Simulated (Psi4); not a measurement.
# PBE0/def2-TZVPPD run of BrCl (bromine chloride)

Aim: the vertical singlet–triplet gap of BrCl (bromine chloride) at PBE0/def2-TZVPPD, from 2 runs. 

The results are computed with Psi4 1.11.

10 further runs of the same task are left out: 7 that didn't finish, 3 set aside as unsound or not needed.

**Experimental background.**

NIST CCCBDB quotes, for the gas: dipole moment 0.52 D.

How close the calculation comes is told below.

## 1. The system as given

BrCl has 2 atoms, charge 0, and is taken as a singlet. As SMILES, `ClBr`. The bond length is the measured one.

Bond lengths: Cl1–Br2 2.136 Å.

## 2. A single-point energy at PBE0/def2-TZVPPD

The input, run.py:

```python
import psi4

psi4.set_memory(1600000000)
psi4.set_num_threads(1)
psi4.core.set_output_file('run.log', False)

geom = psi4.geometry("""
Cl     0.000000     0.000000     0.000000
Br     0.000000     0.000000     2.136065
symmetry c1
""")

psi4.set_options({
    'basis': 'def2-TZVPPD',
    'puream': True,
    'e_convergence': 1e-09,
    'd_convergence': 1e-08,
    'scf_type': 'pk',
    'dft_radial_points': 99,
    'dft_spherical_points': 590,
})

energy_value, wavefunction = psi4.energy("PBE0", molecule=geom, return_wfn=True)
psi4.oeprop(wavefunction, "DIPOLE", "MAYER_INDICES", "WIBERG_LOWDIN_INDICES")
print('E =', round(energy_value, 9))
for k, v in sorted(psi4.core.scalar_variables().items()):
    print(f'{k:45s} {v:18.10f}')
```

On the command line:

```
python run.py
```

run.log:

```text
[...]
  Running in c1 symmetry.
[...]
  Nuclear repulsion =  147.402087646513593
[...]
  Multiplicity = 1
[...]
  Nalpha       = 26
  Nbeta        = 26
[...]
    Number of basis functions: 108
[...]
   @RKS iter   1: -3033.61265640479405   -1.27702e+00   1.36705e-02 ADIIS/DIIS
[...]
   @RKS iter  10: -3033.89984725619843   -1.00044e-11   7.14645e-09 DIIS
[...]
    Orbital Energies [Eh]
    ---------------------
    Doubly Occupied:
       1A   -483.313964     2A   -101.751192     3A    -62.712434
       4A    -56.487649     5A    -56.481999     6A    -56.481999
       7A     -9.574551     8A     -8.830444     9A     -7.311232
      10A     -7.299093    11A     -7.299093    12A     -6.645696
      13A     -6.627790    14A     -6.627790    15A     -2.730374
      16A     -2.725301    17A     -2.725301    18A     -2.710788
      19A     -2.710788    20A     -0.921072    21A     -0.769681
      22A     -0.465954    23A     -0.404990    24A     -0.404990
      25A     -0.308642    26A     -0.308642
[...]
  @RKS Final Energy: -3033.89984725619843
   => Energetics <=
    Nuclear Repulsion Energy =            147.4020876465135927
    One-Electron Energy =               -4510.4481288363149361
    Two-Electron Energy =                1418.9831640515460549
    DFT Exchange-Correlation Energy =     -89.8369701179435793
    Empirical Dispersion Energy =           0.0000000000000000
    VV10 Nonlocal Energy =                  0.0000000000000000
    Total Energy =                      -3033.8998472561988820
[...]
 Multipole Moments:
 ------------------------------------------------------------------------------------
     Multipole            Electronic (a.u.)      Nuclear  (a.u.)        Total (a.u.)
 ------------------------------------------------------------------------------------
 L = 1.  Multiply by 2.5417464519 to convert [e a0] to [Debye]
 Dipole X            :          0.0000000            0.0000000            0.0000000
 Dipole Y            :         -0.0000000            0.0000000           -0.0000000
 Dipole Z            :          4.3501296           -4.1717849            0.1783447
 Magnitude           :                                                    0.1783447
[...]
```

The script printed:

```text
E = -3033.899847256
CURRENT ENERGY                                  -3033.8998472562
CURRENT REFERENCE ENERGY                        -3033.8998472562
DD SOLVATION ENERGY                                 0.0000000000
DFT FUNCTIONAL TOTAL ENERGY                     -3033.8998472562
DFT TOTAL ENERGY                                -3033.8998472562
DFT VV10 ENERGY                                     0.0000000000
DFT XC ENERGY                                     -89.8369701179
GRID ELECTRONS ALPHA                               25.9999997959
GRID ELECTRONS BETA                                25.9999997959
GRID ELECTRONS TOTAL                               51.9999995917
NUCLEAR REPULSION ENERGY                          147.4020876465
ONE-ELECTRON ENERGY                             -4510.4481288363
PCM POLARIZATION ENERGY                             0.0000000000
PE ENERGY                                           0.0000000000
SCF ITERATION ENERGY                            -3033.8998472562
SCF ITERATIONS                                     10.0000000000
SCF TOTAL ENERGY                                -3033.8998472562
TWO-ELECTRON ENERGY                              1418.9831640515
XC GRID RADIAL POINTS                              99.0000000000
XC GRID SPHERICAL POINTS                          590.0000000000
XC GRID TOTAL POINTS                           113686.0000000000
```

Run time: 26 s. Hardware: 1 thread of AMD EPYC, shared host; peak memory 0.59 GiB.

## 3. The triplet at the same level

The input, input.dat:

```
memory 1600 MB

molecule molecule1 {
  0 3
  Cl
  Br 1 2.136065
  symmetry c1
}

set basis def2-TZVPPD
set reference uks
set puream true
set e_convergence 1e-09
set d_convergence 1e-08
set scf_type pk
set dft_radial_points 99
set dft_spherical_points 590
set maxiter 100

energy("pbe0")
```

On the command line:

```
psi4 input.dat output.dat -n 1
```

output.dat:

```text
[...]
  Running in c1 symmetry.
[...]
  Nuclear repulsion =  147.402087646513593
[...]
  Multiplicity = 3
[...]
  Nalpha       = 27
  Nbeta        = 25
[...]
    Number of basis functions: 108
[...]
   @UKS iter   1: -3033.50320644124349   -1.16757e+00   1.38439e-02 ADIIS/DIIS
[...]
   @UKS iter  13: -3033.80811420908049   -2.72848e-12   2.15480e-09 DIIS
[...]
   @S^2 Observed:                2.006370736E+00
[...]
    Orbital Energies [Eh]
    ---------------------
    Alpha Occupied:
       1A   -483.315790     2A   -101.739264     3A    -62.714233
       4A    -56.488242     5A    -56.487436     6A    -56.483200
       7A     -9.564750     8A     -8.834895     9A     -7.299041
      10A     -7.298198    11A     -7.287543    12A     -6.644142
      13A     -6.642033    14A     -6.630017    15A     -2.731919
      16A     -2.731432    17A     -2.722614    18A     -2.721091
      19A     -2.718705    20A     -0.935938    21A     -0.799192
      22A     -0.488338    23A     -0.437067    24A     -0.409563
      25A     -0.349229    26A     -0.317891    27A     -0.217795
    Alpha Virtual:
[...]
  @UKS Final Energy: -3033.80811420908049
   => Energetics <=
    Nuclear Repulsion Energy =            147.4020876465135927
    One-Electron Energy =               -4510.4421803011509837
    Two-Electron Energy =                1419.0842758819949267
    DFT Exchange-Correlation Energy =     -89.8522974364379934
    Empirical Dispersion Energy =           0.0000000000000000
    VV10 Nonlocal Energy =                  0.0000000000000000
    Total Energy =                      -3033.8081142090804860
[...]
 Multipole Moments:
 ------------------------------------------------------------------------------------
     Multipole            Electronic (a.u.)      Nuclear  (a.u.)        Total (a.u.)
 ------------------------------------------------------------------------------------
 L = 1.  Multiply by 2.5417464519 to convert [e a0] to [Debye]
 Dipole X            :          0.0000000            0.0000000            0.0000000
 Dipole Y            :          0.0000000            0.0000000            0.0000000
 Dipole Z            :          4.3711654           -4.1717849            0.1993805
 Magnitude           :                                                    0.1993805
[...]
```

Wall time 48 s (1 thread of AMD EPYC, shared host); peak memory 0.59 GiB.

## 4. Results

Level: PBE0/def2-TZVPPD.

| quantity | value |
| --- | --- |
| singlet: total energy | -3033.89985 Eh |
| singlet: dipole moment | 0.45 D |
| singlet: HOMO energy | -8.40 eV |
| singlet: LUMO energy | -3.42 eV |
| singlet: HOMO–LUMO gap | 4.98 eV |
| triplet: total energy | -3033.80811 Eh |
| triplet: dipole moment | 0.51 D |
| triplet: HOMO energy (highest over α and β) | -5.93 eV |
| triplet: ⟨S²⟩ | 2.006 |
| vertical energy of the triplet above the singlet | 2.496 eV |

What this shows: At this shape the triplet lies 2.50 eV (241 kJ/mol) above the singlet. At PBE0/def2-TZVPPD: Experiment gives 0.52 D for the dipole moment (NIST CCCBDB), so the computed value is 0.07 D (13 %) too low.
